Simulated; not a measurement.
# CrRuN3: what a guessed cell relaxes into, part 2 of 2

The task: take a trial cell of CrRuN3 to zero force and stress.

DFT PBE, scalar-relativistic, plane waves, PAW. Earlier steps stand in the parts before.

## (4) Coarse relaxation, continued

The end of the coarse run is made exact in the group found at a tolerance of 0.06 Å and reduced to its primitive cell.

Input file input.yaml:

```yaml
crystal:
  lattice:
    - [3.6794774791, 0.0, 0.0]
    - [0.0, 3.6794774791, 0.0]
    - [0.0, 0.0, 3.6794774791]
  atoms:
    - { symbol: Cr, position: [0.5, 0.5, 0.5], spin: -0.33 }
    - { symbol: Ru, position: [0.0, 0.0, 0.0], spin: -0.61 }
    - { symbol: "N", position: [0.5, 0.0, 0.5] }
    - { symbol: "N", position: [0.0, 0.5, 0.5] }
    - { symbol: "N", position: [0.5, 0.5, 0.0] }
basis:
  ecutwfc: 420
kpoints:
  mp_grid: { grid: [6, 6, 6] }
hamiltonian:
  xc: pbe
scf:
  occupations: { method: gaussian, width: 0.1 }
  lower_state_search: "off"
output:
  forces: true
  stress: true
  eigenvalues: true
  populations: true
magnetization:
  spin_polarized: true
relax:
  adjacent_minimum: "off"
  f_tol: 0.04
  max_steps: 70
  cell: { stress_tol: 0.4 }
```

Run with:

```sh
$ dft run input.yaml --threads 1 --pin off --max-ram 2560MiB --backend cpu --events-out ev --progress --plain --runs-dir out
```

What it wrote, shortened:

```text
[...]
relax step   4: F+E_penalty+E_count = -10402.87625531 eV  Δ(F+E_penalty+E_count) = -1.644e-3 eV  max|allowed force component| = 4.039e-29 eV/Å  Δτ_max = 0.0000 Å  P = +0.047 GPa  Ω = 50.179 Å³  stress off target by 4.73e-2 GPa  SCF on the basis re-selected at this cell (its energy is not [...]
SCF converged after 5 iterations
Magnetization: -1.4957 μB (21.7521 up, 23.2479 down)
Absolute magnetization: 2.5821 μB (∫|ρ↑−ρ↓|, with the PAW one-centre terms)
Spin contamination: 0.1796 ħ² per cell (⟨S²⟩ above its minimum at these occupations)
Per-site moments (μB) at R_I (Å): [(-0.4845164134367242, 0.7607350301127354), (-1.3134027368399426, 1.0758417969577352), (0.14589649046207925, 0.7607350301127354), (0.1458964904620792, 0.7607350301127354), (0.14589649046207911, 0.7607350301127354)]
Free energy (F): -10402.876255 eV
[...]
  cell:  # Å, volume = 50.1786 Å³
    - [3.6884122672132627, 1.6049416203226965e-35, 0.0]
    - [8.024708101613482e-35, 3.6884122672132627, 0.0]
    - [-1.6049416203226965e-35, 0.0, 3.6884122672132627]
  atoms:
    - { symbol: Cr, position: [0.49999999999999994, 0.49999999999999994, 0.49999999999999994] }
    - { symbol: Ru, position: [-3.210339074684278e-34, 2.2681743462426443e-35, 1.5702745473999132e-35] }
    - { symbol: N, position: [0.49999999999999994, 2.2681743462426443e-35, 0.49999999999999994] }
    - { symbol: N, position: [1.674959517226368e-34, 0.49999999999999994, 0.49999999999999994] }
    - { symbol: N, position: [0.49999999999999994, 0.49999999999999994, 6.978997988444388e-36] }
--- Löwdin populations: 5 sites ---
  site symbol       q [e]    m [muB]
     0     Cr     13.1700    -0.6180
     1     Ru     15.1596    -1.4609
     2      N      5.5150     0.1977
     3      N      5.5150     0.1977
     4      N      5.5150     0.1977
  spilling = 0.002787 (of n_electrons = 45.000000)
```

It took 16 s on 1 thread of AMD EPYC 7R43 (Zen 3), shared host; peak memory 0.41 GiB.

By site:

| atom | moment in the atom's sphere (μB) | Löwdin electrons |
| --- | --- | --- |
| Cr1 | -0.48 | 13.17 |
| Ru2 | -1.31 | 15.16 |
| N3 | 0.15 | 5.51 |
| N4 | 0.15 | 5.51 |
| N5 | 0.15 | 5.51 |

## (5) Relaxation on the finer mesh

The end of the coarse run is made exact in the group found at a tolerance of 0.06 Å and reduced to its primitive cell.

Input file input.yaml:

```yaml
crystal:
  lattice:
    - [3.6884122672, 0.0, 0.0]
    - [0.0, 3.6884122672, 0.0]
    - [0.0, 0.0, 3.6884122672]
  atoms:
    - { symbol: Cr, position: [0.5, 0.5, 0.5], spin: -0.53 }
    - { symbol: Ru, position: [0.0, 0.0, 0.0], spin: -1.44 }
    - { symbol: "N", position: [0.5, 0.0, 0.5], spin: 0.16 }
    - { symbol: "N", position: [0.0, 0.5, 0.5], spin: 0.16 }
    - { symbol: "N", position: [0.5, 0.5, 0.0], spin: 0.16 }
basis:
  ecutwfc: 420
kpoints:
  mp_grid: { grid: [10, 10, 10] }
hamiltonian:
  xc: pbe
scf:
  occupations: { method: gaussian, width: 0.1 }
output:
  forces: true
  stress: true
  eigenvalues: true
  populations: true
magnetization:
  spin_polarized: true
relax:
  adjacent_minimum: "off"
  f_tol: 0.01
  max_steps: 80
  cell: { stress_tol: 0.05 }
```

Run with:

```sh
$ dft run input.yaml --threads 1 --pin off --max-ram 2560MiB --backend cpu --events-out ev --progress --plain --runs-dir out
```

What it wrote, shortened:

```text
Warning: RAYON_NUM_THREADS=1 ignored (pool sized by the plan → 1); use --threads N
[...]
Pseudopotentials: kind: paw
Pseudopotential: Cr, paw, valence charge 14, recommended cutoff 420 eV (normal), Cr.paw
Pseudopotential: Ru, paw, valence charge 16, recommended cutoff 420 eV (normal), Ru.paw
Pseudopotential: N, paw, valence charge 5, recommended cutoff 420 eV (normal), N.paw
Functional definition: PBE
[...]
Crystal: 5 atoms, lattice volume = 50.179 Å³
Basis set: ecut = 420 eV, 949 PW (Γ), exchange–correlation on 50×50×50 points (8 copies of the dense FFT grid, shifted against one another)
Bands: 29, of which v1, the nominal top of the filled ones, is band 23 counted from 1 (22 counted from 0)
Symmetry: 48 space group operations
Space group: Pm-3m (ITA 221), of the structure as read, at distance tolerance 3.7e-5 Å
Magnetic group: BNS 221.92 (UNI 1594), of the structure as read, at distance tolerance 3.7e-5 Å
[...]
  F+E_penalty+E_count = -10402.88260775 eV   max|allowed force component| = 6.705e-30 eV/Å   (the final SCF, on the basis selected at the relaxed cell)
  cell:  # Å, volume = 50.1573 Å³
    - [3.6878916450842114, 6.419766481290786e-35, 1.6049416203226965e-35]
    - [6.419766481290786e-35, 3.6878916450842114, 1.0030885127016853e-36]
    - [1.6049416203226965e-35, 1.0030885127016853e-36, 3.6878916450842114]
  atoms:
    - { symbol: Cr, position: [0.5, 0.5, 0.5] }
    - { symbol: Ru, position: [-9.790442022543731e-37, -9.246528576846857e-37, -4.895221011271865e-37] }
    - { symbol: N, position: [0.5, -1.1966095805331233e-36, 0.5] }
    - { symbol: N, position: [3.372263363320621e-36, 0.5, 0.5] }
    - { symbol: N, position: [0.5, 0.5, 8.702615131149984e-37] }
--- Löwdin populations: 5 sites ---
  site symbol       q [e]    m [muB]
     0     Cr     13.1719    -0.5861
     1     Ru     15.1600    -1.4187
     2      N      5.5144     0.1801
     3      N      5.5144     0.1801
     4      N      5.5144     0.1801
  spilling = 0.002776 (of n_electrons = 45.000000)
```

Wall time 35 s (1 thread of AMD EPYC 7R43 (Zen 3), shared host); peak memory 0.5 GiB.

The steps of the relaxation:

| step | energy from step 1 (eV/cell) | largest force component (eV/Å) | pressure (GPa) | volume (Å³) |
| --- | --- | --- | --- | --- |
| 1 | 0.0000 | 0.0000 | -0.14 | 50.18 |
| 2 | -0.0001 | 0.0000 | -0.04 | 50.16 |
| 3 | 0.0000 | 0.0000 | -0.05 | 50.16 |

Step 1 is the start. Step 3 repeats the geometry before it on a plane-wave basis chosen anew for that cell, so its energy need not be comparable with the rows above.

|  | before | after | change |
| --- | --- | --- | --- |
| a (Å) | 3.688 | 3.688 | 0.0 % |
| b (Å) | 3.688 | 3.688 | 0.0 % |
| c (Å) | 3.688 | 3.688 | 0.0 % |
| volume (Å³/atom) | 10.04 | 10.03 | 0.0 % |
| shortest distance (Å) | 1.844 | 1.844 | 0.0 % |
| space group (0.01 Å) | Pm-3m | Pm-3m | same |

Forces and stress were held to the start's 48 operations: a distortion of lower symmetry was not tested.

By site:

| atom | moment in the atom's sphere (μB) | Löwdin electrons |
| --- | --- | --- |
| Cr1 | -0.46 | 13.17 |
| Ru2 | -1.28 | 15.16 |
| N3 | 0.13 | 5.51 |
| N4 | 0.13 | 5.51 |
| N5 | 0.13 | 5.51 |

## (6) Summary of results

What follows sums up all 2 parts. Changes of volume or cell count from the first structure of part 1.

```
                                                              quantity                                                                      value
                                symmetry at the end (tolerance 0.05 Å)                                                space group Pm-3m (No. 221)
                                                     conventional cell  a = 3.688 Å, b = 3.688 Å, c = 3.688 Å, α = 90.00°, β = 90.00°, γ = 90.00°
                                                                volume                                                              10.03 Å³/atom
energy over the elements (uncorrected; H, N, O, F and Cl as molecules)                                                              +1.12 eV/atom
                                                       gap on the mesh                                                               none (metal)
                                                          total moment                                                              -1.47 μB/cell
```

What this shows: The space group Pm-3m (No. 221) is kept, and the volume per atom shrinks by 13.5 % from the first guess. With a positive formation energy it can't be a ground state. No finished test with a distortion of lower symmetry is shown, so the end may be a saddle point. Other magnetic orders were not searched.
